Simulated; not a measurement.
# LuGaAg: densities and their differences, part 2 of 3

For LuGaAg at its listed geometry, this session asks how the density differs from that of free atoms, which states sit where, how compression changes the bonding charge, how the density follows a moved atom and how the functional moves the density.

DFT r2SCAN, scalar-relativistic, plane waves, PAW. The steps go on from the part before.

## Step 5: The cell at 90 % of its volume

Fractional coordinates and the k mesh are kept.

Contents of input.yaml:

```yaml
crystal:
  lattice:
    - [0.0, -4.3734390568, 0.0]
    - [-5.0369754983, -2.1867195284, 0.0]
    - [-0.5215032982, -2.1867195284, -5.0404020201]
  atoms:
    - { symbol: Lu, position: [0.462744, 0.783919, 0.290593] }
    - { symbol: Lu, position: [0.537256, 0.216081, 0.709407] }
    - { symbol: Ga, position: [0.159804, 0.797545, 0.882847] }
    - { symbol: Ga, position: [0.840196, 0.202455, 0.117153] }
    - { symbol: Ag, position: [0.826977, 0.624599, 0.721447] }
    - { symbol: Ag, position: [0.173023, 0.375401, 0.278553] }
basis:
  ecutwfc: 500
  fft_grid_basis: typed
kpoints:
  mp_grid: { grid: [10, 10, 10] }
hamiltonian:
  xc: r2scan
  pseudopotentials: { kind: paw }
scf:
  occupations: { method: gaussian, width: 0.05 }
output:
  forces: true
  stress: true
  eigenvalues: true
  bader: true
  write_density: true
  volumetric_format: npy
  elf: true
```

Command:

```sh
$ dft run input.yaml --threads 2 --pin off --max-ram 4096MiB --backend cpu --events-out ev --progress --plain --runs-dir out
```

The log of the run:

```text
Warning: RAYON_NUM_THREADS=2 ignored (pool sized by the plan → 2); use --threads N
Engine: dft, aarch64-unknown-linux-gnu
Pseudopotentials: kind: paw
Pseudopotential: Lu, paw, valence charge 25, recommended cutoff 500 eV (meta_gga), Lu.paw
Pseudopotential: Ga, paw, valence charge 13, recommended cutoff 500 eV (meta_gga), Ga.paw
Pseudopotential: Ag, paw, valence charge 19, recommended cutoff 500 eV (meta_gga), Ag.paw
Functional definition: r2SCAN
  parameter k0 = 0.174
  parameter k1 = 0.065
  parameter a1 = 4.9479
  exchange = r2scan_x(k0 = k0, k1 = k1, a1 = a1)
  correlation = r2scan_c
Crystal: 6 atoms, lattice volume = 111.035 Å³
Basis set: ecut = 500 eV, 2769 PW (Γ), exchange–correlation on 128×180×180 points (64 copies of the dense FFT grid, shifted against one another)
Bands: 69, of which v1, the nominal top of the filled ones, is band 57 counted from 1 (56 counted from 0)
Symmetry: 4 space group operations
Space group: C2/m (ITA 12), of the structure as read, at distance tolerance 4.8e-5 Å
k-points: 282 of 1000
Non-local potential: Lu, projectors of the file, l = 0: 3, l = 1: 2, l = 2: 2, l = 3: 3
Non-local potential: Ga, projectors of the file, l = 0: 2, l = 1: 2, l = 2: 3, l = 3: 1
Non-local potential: Ag, projectors of the file, l = 0: 3, l = 1: 2, l = 2: 2, l = 3: 1
PAW form: soft (Blöchl's): semilocal exchange-correlation on the pseudo side does not see the compensation charge
PAW frozen core: Lu, regenerated for the run's functional (the file was generated under x = pbe(κ = 0.804, μ = 0.2195149727645171), c = pbe(β = 0.06672455060314922))
PAW frozen core: Ga, regenerated for the run's functional (the file was generated under x = pbe(κ = 0.804, μ = 0.2195149727645171), c = pbe(β = 0.06672455060314922))
PAW frozen core: Ag, regenerated for the run's functional (the file was generated under x = pbe(κ = 0.804, μ = 0.2195149727645171), c = pbe(β = 0.06672455060314922))
PAW one-centre angular grid: Lu, 974 points (default); XC on 160 Gauss nodes
PAW one-centre angular grid: Ga, 590 points (default); XC on 160 Gauss nodes
PAW one-centre angular grid: Ag, 590 points (default); XC on 160 Gauss nodes
Initial density: superposition of atomic densities (neutral atoms: chi_scale 0, normalization atom), corrected by the library's trained network
Initial wavefunctions: pseudopotential atomic-orbital guess
Functional: x = r2scan, c = r2scan; τ floored in thin density (d = 2e-4 eV/Å³)
SCF iter   1: F=—  HF=-52278.513096 eV  |F-HF|=—  |Δ(HF+E_count)|=         —  Δρ=1.02e-2  dr2=1.07e-1  dr2_τ=4.14e-2  ethr=1.77e-3  ⟨swp⟩=5.0  Hψ=80219  notcnv=0  defer=8
preconditioner: auto → Kerker (q_TF=auto, 2.740 Å⁻¹)  [metal: Δε(μ)=0.015 eV  Ē_g=14.256 eV  σ=0.050 eV  W_gap=0.17  n_scr=40 (ndim 8)  ℏωp=34.2 eV  f_vac=0.000  D(μ)=2.09/eV (n_scr^D=14)]
SCF iter   2: F=—  HF=-52278.544100 eV  |F-HF|=—  |Δ(HF+E_count)|=   3.10e-2  Δρ=6.21e-3  dr2=5.45e-2  dr2_τ=6.37e-3  ethr=9.38e-5  ⟨swp⟩=3.4  Hψ=56084  notcnv=0  defer=1440
SCF iter   3: F=—  HF=-52278.521430 eV  |F-HF|=—  |Δ(HF+E_count)|=   2.27e-2  Δρ=3.96e-3  dr2=2.73e-2  dr2_τ=6.64e-4  ethr=4.78e-5  ⟨swp⟩=3.0  Hψ=35598  notcnv=0  defer=1440
SCF iter   4: F=—  HF=-52278.519413 eV  |F-HF|=—  |Δ(HF+E_count)|=   2.02e-3  Δρ=1.56e-3  dr2=5.48e-3  dr2_τ=1.67e-4  ethr=2.40e-5  ⟨swp⟩=2.8  Hψ=38206  notcnv=0  defer=1433
SCF iter   5: F=—  HF=-52278.518041 eV  |F-HF|=—  |Δ(HF+E_count)|=   1.37e-3  Δρ=7.38e-4  dr2=4.57e-4  dr2_τ=4.01e-5  ethr=4.80e-6  ⟨swp⟩=2.0  Hψ=31009  notcnv=0  defer=1433
SCF iter   6: F=—  HF=-52278.518155 eV  |F-HF|=—  |Δ(HF+E_count)|=   1.14e-4  Δρ=2.81e-4  dr2=1.46e-4  dr2_τ=2.67e-6  ethr=4.01e-7  ⟨swp⟩=2.0  Hψ=33012  notcnv=0  defer=1433
SCF iter   7: F=—  HF=-52278.518185 eV  |F-HF|=—  |Δ(HF+E_count)|=   3.02e-5  Δρ=1.06e-4  dr2=2.52e-5  dr2_τ=5.06e-7  ethr=1.28e-7  ⟨swp⟩=2.0  Hψ=32927  notcnv=0  defer=1433
SCF iter   8: F=—  HF=-52278.518191 eV  |F-HF|=—  |Δ(HF+E_count)|=   5.71e-6  Δρ=4.55e-5  dr2=4.45e-6  dr2_τ=1.11e-7  ethr=2.21e-8  ⟨swp⟩=2.0  Hψ=32159  notcnv=0  defer=1433
SCF iter   9: F=—  HF=-52278.518191 eV  |F-HF|=—  |Δ(HF+E_count)|=  2.91e-10  Δρ=2.07e-5  dr2=1.17e-6  dr2_τ=2.93e-8  ethr=3.90e-9  ⟨swp⟩=2.0  Hψ=32731  notcnv=0  defer=1433
SCF iter  10: F=—  HF=-52278.518191 eV  |F-HF|=—  |Δ(HF+E_count)|=   4.96e-7  Δρ=6.14e-6  dr2=6.00e-8  dr2_τ=3.54e-9  ethr=8.77e-11  ⟨swp⟩=11.4  Hψ=143091  notcnv=0
SCF iter  11: F=-52278.518191 eV  HF=-52278.518191 eV  |F-HF|=1.15e-8  |Δ(HF+E_count)|=   2.47e-8  Δρ=2.33e-6  dr2=6.62e-9  dr2_τ=4.37e-10  ethr=5.26e-11  ⟨swp⟩=6.0  Hψ=89545  notcnv=0
SCF 1 converged in 11 iterations: F = -52278.518191 eV  dr2 = 6.62e-9
SCF converged after 11 iterations
Free energy (F): -52278.518191 eV
Harris-Foulkes:  -52278.518191 eV  (|F-HF|=1.15e-8)
Internal energy: -52278.515603 eV  (E = F + TS)
E sigma→0 (E₀):  -52278.516897 eV
Entropy (-TS):   -0.002588 eV (-0.431 meV/atom)
Fermi energy:    16.264001 eV
--- Per-component energies (eV) ---
  E_band       = -404.268707
  E_kinetic    = 2132.378897
  E_local      = -20395.096025  (includes V_loc(G=0)·N_el)
  E_nonlocal   = 2142.572045
  E_hartree    = 8919.036009
  E_xc         = -918.981203
  E_vxc        = -1243.224887  (∫ρ·V_xc dr)
  E_paw        = -26606.382832  (= ΣΔE_a)
  E_vpaw       = -956.930654  (= ΣTr[D̂ρ^β])
  E_aug_tail   = 0.000068  (compensation charges beyond the density's cutoff)
  E_vtau       = 77.958974  (kinetic-family band-sum trace: ∫τ·v_τ [+ j·A + Jᵃ·Aᵃ] dr)
  E_ewald      = -17551.072846
  E_core_change = -0.969715  (= ΣΔE_core)
  E_smearing   = -0.002588  (= −TS)
  E_closure    = 0.000000  (closes the sum)
  Σ components = -52278.518191   (vs F -52278.518191, Δ=0.00e0)
--- Forces (eV/Å), atoms counted from 1 ---
  atom   1  Lu     0.06818360     0.00000000    -0.12177812
  atom   2  Lu    -0.06818360    -0.00000000     0.12177812
  atom   3  Ga    -0.14642466    -0.00000000     0.01082684
  atom   4  Ga     0.14642466     0.00000000    -0.01082684
  atom   5  Ag     0.00785759     0.00000000     0.01460061
  atom   6  Ag    -0.00785759    -0.00000000    -0.01460061
  max |Σ_I F_I| component: 1.73e-18 eV/Å
--- Stress (GPa, compression-positive) ---
        8.165649       0.000000       0.841581
        0.000000       7.611997      -0.000000
        0.841581      -0.000000       8.098293
  P = ⅓ Tr σ = 7.9586 GPa (79.586 kbar)
--- Band table (eV; the first three rows and the last of 282) ---
  k-point 0: bands = ["-79.3218", "-79.3131", "-41.9414", "-41.9274", "-41.9188", "-41.8888", "-41.8566", "-41.8146", "-41.7501", "-41.7359", "-11.9564", "-11.8304", "-11.7978", "-11.7705", "-11.7604", "-11.6790", "1.0265", "1.1575", "1.1592", "1.2323", "1.2450", "1.2681", "1.2977", "1.3579", "1.3609", "1.4385", "6.1841", "8.9550", "9.9106", "9.9896", "10.0800", "10.3590", "10.4799", "10.6664", "10.7590", "10.8337", "10.8708", "11.0751", "11.1035", "11.1053", "11.1189", "11.1194", "11.1314", "11.1350", "11.1389", "11.1538", "11.1695", "11.1720", "11.2117", "11.2366", "11.2552", "12.2991", "13.2356", "14.8099", "14.8374", "14.8764", "15.5303", "16.1917", "16.9561", "18.4432", "19.5785", "19.9617", "20.6696", "20.6837", "21.1220", "21.7758", "22.3415", "22.4354", "22.9262"]
  k-point 1: bands = ["-79.3218", "-79.3131", "-41.9415", "-41.9275", "-41.9186", "-41.8888", "-41.8566", "-41.8154", "-41.7491", "-41.7360", "-11.9506", "-11.8314", "-11.7971", "-11.7710", "-11.7598", "-11.6856", "1.0266", "1.1583", "1.1589", "1.2322", "1.2447", "1.2677", "1.2973", "1.3578", "1.3607", "1.4386", "6.2464", "8.9382", "9.8788", "9.9849", "10.0833", "10.3499", "10.4850", "10.6116", "10.7837", "10.8074", "10.9106", "11.0739", "11.1016", "11.1051", "11.1179", "11.1227", "11.1299", "11.1310", "11.1411", "11.1536", "11.1565", "11.1838", "11.1886", "11.2693", "11.2765", "12.2163", "13.1676", "14.4519", "14.8904", "15.4002", "15.6080", "16.1039", "16.9281", "18.6878", "19.5808", "19.7297", "20.3022", "20.6010", "20.9510", "21.7621", "22.5287", "22.6291", "23.0136"]
  k-point 2: bands = ["-79.3218", "-79.3131", "-41.9419", "-41.9279", "-41.9183", "-41.8887", "-41.8565", "-41.8175", "-41.7466", "-41.7361", "-11.9340", "-11.8338", "-11.7955", "-11.7722", "-11.7584", "-11.7046", "1.0268", "1.1582", "1.1603", "1.2318", "1.2441", "1.2665", "1.2961", "1.3577", "1.3601", "1.4387", "6.4238", "8.8869", "9.8185", "9.9702", "10.0701", "10.3033", "10.4965", "10.5407", "10.7329", "10.8739", "10.9471", "11.0751", "11.0982", "11.1052", "11.1190", "11.1205", "11.1247", "11.1292", "11.1419", "11.1431", "11.1538", "11.1739", "11.2017", "11.2970", "11.3111", "11.9308", "13.1589", "14.2779", "14.9684", "15.7890", "15.8217", "16.1145", "16.9065", "19.0059", "19.2052", "19.5610", "20.0380", "20.3918", "20.6472", "21.7888", "22.5489", "22.7148", "23.0759"]
  k-point 281: bands = ["-79.3218", "-79.3132", "-41.9418", "-41.9344", "-41.9189", "-41.8905", "-41.8570", "-41.8175", "-41.7377", "-41.7356", "-11.9097", "-11.8343", "-11.8230", "-11.7834", "-11.7679", "-11.7270", "1.0240", "1.1320", "1.1590", "1.2382", "1.2503", "1.2741", "1.2851", "1.3442", "1.3680", "1.4395", "7.8573", "9.1556", "9.8290", "10.0672", "10.2248", "10.3890", "10.4355", "10.5281", "10.6732", "10.9743", "11.0231", "11.0721", "11.0921", "11.1118", "11.1157", "11.1172", "11.1197", "11.1284", "11.1425", "11.1451", "11.1463", "11.1608", "11.1970", "11.2718", "11.3129", "11.6479", "12.0117", "12.7303", "14.5099", "15.6019", "15.6563", "16.1174", "16.9101", "18.0746", "19.4869", "19.7603", "20.0109", "20.3198", "21.1521", "21.5021", "22.2916", "22.7417", "23.4712"]
--- Bader charges: 6 sites ---
  site symbol  charge [e]  shift [e]
     0     Lu      1.6187     0.0000
     1     Lu      1.6186     0.0000
     2     Ga     -0.5943     0.0002
     3     Ga     -0.5943     0.0002
     4     Ag     -1.0243     0.0002
     5     Ag     -1.0243     0.0002
  estimated error of the sums over rays = 8.7e-4 e
```

It took 8.6 min on 2 threads of Arm Neoverse N1, shared host; peak memory 1.9 GiB.

Deformation density at this volume.

Deformation density in a lattice plane of the grid's cell (edges 4.37 and 5.52 Å, at 0.202 of the third edge), which holds Lu and Ga.

Ten even steps from ' ' (-179.42 × 10⁻³ e/Å³) to '@' (289.86 × 10⁻³ e/Å³):
```
----======----------------======--------
========----------------------==========
======------------====------------======
======----------==========----------====
====------::::--==--....--==--::::------
--==--------::--====::  ::==--::::------
------------::::--====----====--::::----
----==--------------==========--::------
--========------------------------------
================----------------------==
======================------------======
======------============================
====------------========================
======----------==============--========
++====------------====++==----::::----==
==++======------====++++==--::::::::::--
--==++==============++++==--::--####--::
::--======================--::::**@@**::
::--========================--::::----::
::--============--============--::::::::
```
Columns run along the first of these edges and rows up along the second, over one cell in 20 and 20 even steps from the bottom left corner. Atoms in the plane (fractional): Lu at (0.54, 0.71), Ga at (0.84, 0.12).

What does the deformation density say about the bonding?

Ga–Ga (2.46 Å): Δρ is +0.07 e/Å³ at the midpoint. Ag–Ga (2.52 Å): Δρ is +0.05 e/Å³ at the midpoint. Ag–Ag (2.68 Å): Δρ is +0.04 e/Å³ at the midpoint. Outside the cores the largest gain is 0.07 e/Å³, 1.2 Å from a Ga nucleus, and the largest loss 0.06 e/Å³, at the edge of the Lu core regions. In all about 0.26 e an atom is rearranged against the free atoms. Bader charges: Lu +1.62, Ga −0.59 and Ag −1.02 e.

## Step 6: Moving Lu1 by 0.15 Å

The shift is (0.150, 0.000, 0.000) Å; all periodic copies of the atom move with it.

Contents of input.yaml:

```yaml
crystal:
  lattice:
    - [0.0, -4.529764, 0.0]
    - [-5.217018, -2.264882, 0.0]
    - [-0.540144, -2.264882, -5.220567]
  atoms:
    - { symbol: Lu, position: [0.4771200286, 0.7551669428, 0.290593] }
    - { symbol: Lu, position: [0.537256, 0.216081, 0.709407] }
    - { symbol: Ga, position: [0.159804, 0.797545, 0.882847] }
    - { symbol: Ga, position: [0.840196, 0.202455, 0.117153] }
    - { symbol: Ag, position: [0.826977, 0.624599, 0.721447] }
    - { symbol: Ag, position: [0.173023, 0.375401, 0.278553] }
basis:
  ecutwfc: 500
  fft_grid_basis: typed
kpoints:
  mp_grid: { grid: [10, 10, 10] }
hamiltonian:
  xc: r2scan
  pseudopotentials: { kind: paw }
scf:
  occupations: { method: gaussian, width: 0.05 }
output:
  forces: true
  stress: true
  eigenvalues: true
  bader: true
  write_density: true
  volumetric_format: npy
```

Command:

```sh
$ dft run input.yaml --threads 2 --pin off --max-ram 4096MiB --backend cpu --events-out ev --progress --plain --runs-dir out
```

The log of the run, shortened:

```text
Warning: RAYON_NUM_THREADS=2 ignored (pool sized by the plan → 2); use --threads N
[...]
[... 5 set-up lines as earlier in the session ...]
[...]
Crystal: 6 atoms, lattice volume = 123.372 Å³
[...]
        0.000000      -3.322472      -0.000000
       -0.302586      -0.000000      -2.028015
  P = ⅓ Tr σ = -2.4900 GPa (-24.900 kbar)
--- Band table (eV; the first three rows and the last of 282) ---
[...]
--- Bader charges: 6 sites ---
  site symbol  charge [e]  shift [e]
     0     Lu      1.6372     0.0000
     1     Lu      1.6373     0.0000
     2     Ga     -0.6320     0.0002
     3     Ga     -0.6338     0.0002
     4     Ag     -1.0075     0.0002
     5     Ag     -1.0013     0.0002
  estimated error of the sums over rays = 7.9e-4 e
```

Run time: 10 min. Hardware: 2 threads of Arm Neoverse N1, shared host; peak memory 2.2 GiB.

Change of the density less the rigid motion of the neutral atom's own density.

About 0.11 e is rearranged in the cell. The largest gain outside the cores, 0.009 e/Å³, lies 1.3 Å from a Lu nucleus, and the largest loss, 0.01 e/Å³, 1.1 Å from a Ag nucleus.

The force on it changes by 0.64 eV/Å along the move, against it: a stiffness of about 4.3 eV/Å² for this sublattice shift.

[end of part 2 of 3]
